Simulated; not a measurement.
# The series with 7 electrons, N to Lr⁹⁶⁺

An exercise on one series of results from a longer session: the logs are not shown, and one member is left open.

The numbers are computed with a radial shooting solver on a logarithmic mesh, Libxc functionals (scalar-relativistic Kohn-Sham, PBE, spin-polarised, spherical densities, finite nucleus; open shells are filled with parallel spins first), except any that are marked as measured or tabulated.

## The system

| Property | Result |
| --- | --- |
| electrons | 7 |
| ions | N, P⁸⁺, V¹⁶⁺, Ga²⁴⁺, Ag⁴⁰⁺, Cs⁴⁸⁺, Eu⁵⁶⁺, Lu⁶⁴⁺, Au⁷²⁺, Fr⁸⁰⁺, Am⁸⁸⁺, Lr⁹⁶⁺ |
| configuration | NIST ground configuration of each |

The first run:

Input:

```text
Z 7
configuration [He] 2s2 2p3
relativity scalar-relativistic
functional pbe,pbe
spin polarised
nucleus finite rms 2.5582 fm
c 137.035999084
```

Among the steps run: N, [He] 2s2 2p3; P⁸⁺, [He] 2s2 2p3; V¹⁶⁺, [He] 2s2 2p3; Ga²⁴⁺, [He] 2s2 2p3; Ag⁴⁰⁺, [He] 2s2 2p3; Cs⁴⁸⁺, [He] 2s2 2p3; Eu⁵⁶⁺, [He] 2s2 2p3; Lu⁶⁴⁺, [He] 2s2 2p3; Au⁷²⁺, [He] 2s2 2p3; Fr⁸⁰⁺, [He] 2s2 2p3; Am⁸⁸⁺, [He] 2s2 2p3; Lr⁹⁶⁺, [He] 2s2 2p3.

One table of the session follows, with a row left open; its other results are not shown here.

```
  ion  E (hartree)  ε(1s down) (eV)  ε(2p up) (eV)  ε(2p down, empty) (eV)  <r>(2p up) (bohr)
    N    -54.56778          -382.66         -8.299                  -4.129              1.435
  P⁸⁺   -306.27108          -2344.3        -347.92                 -331.55             0.4223
 V¹⁶⁺   -769.44460          -6079.5        -1127.8                 -1099.3             0.2505
Ga²⁴⁺  -1448.73608         -11626.7        -2350.7                 -2310.1             0.1777
Ag⁴⁰⁺            ?                ?              ?                       ?                  ?
Cs⁴⁸⁺   -4869.3398           -39904        -8763.9                 -8686.2            0.09353
Eu⁵⁶⁺   -6515.6411           -53615       -11859.3                -11768.8            0.08026
Lu⁶⁴⁺   -8448.9679           -69781       -15462.3                -15358.8            0.07003
Au⁷²⁺  -10699.9215           -88683       -19595.0                -19478.1            0.06188
Fr⁸⁰⁺  -13308.9579          -110700         -24283                  -24153            0.05520
Am⁸⁸⁺  -16332.1145          -136359         -29556                  -29412            0.04962
Lr⁹⁶⁺  -19849.6288          -166420         -35449                  -35289            0.04488
```

**Question.** Estimate the row for Ag⁴⁰⁺.

As computed: E (hartree): -3487.05880; ε(1s down) (eV): -28435; ε(2p up) (eV): -6157.3; ε(2p down, empty) (eV): -6092.2; <r>(2p up) (bohr): 0.1115. In the column «E (hartree)» it lies between Cs⁴⁸⁺ (-4869.3398) and Ga²⁴⁺ (-1448.73608).

**Reading.** Between N and Lr⁹⁶⁺, 2p up binds 4271 times more strongly and its mean radius falls by a factor 32.0. The order of these tabulated levels, which need not hold every outer shell, does not change along the series.

Timing: 12 timed runs behind this needed 0.11 to 0.12 s of wall time each (median 0.11 s), on one thread (processor not recorded).
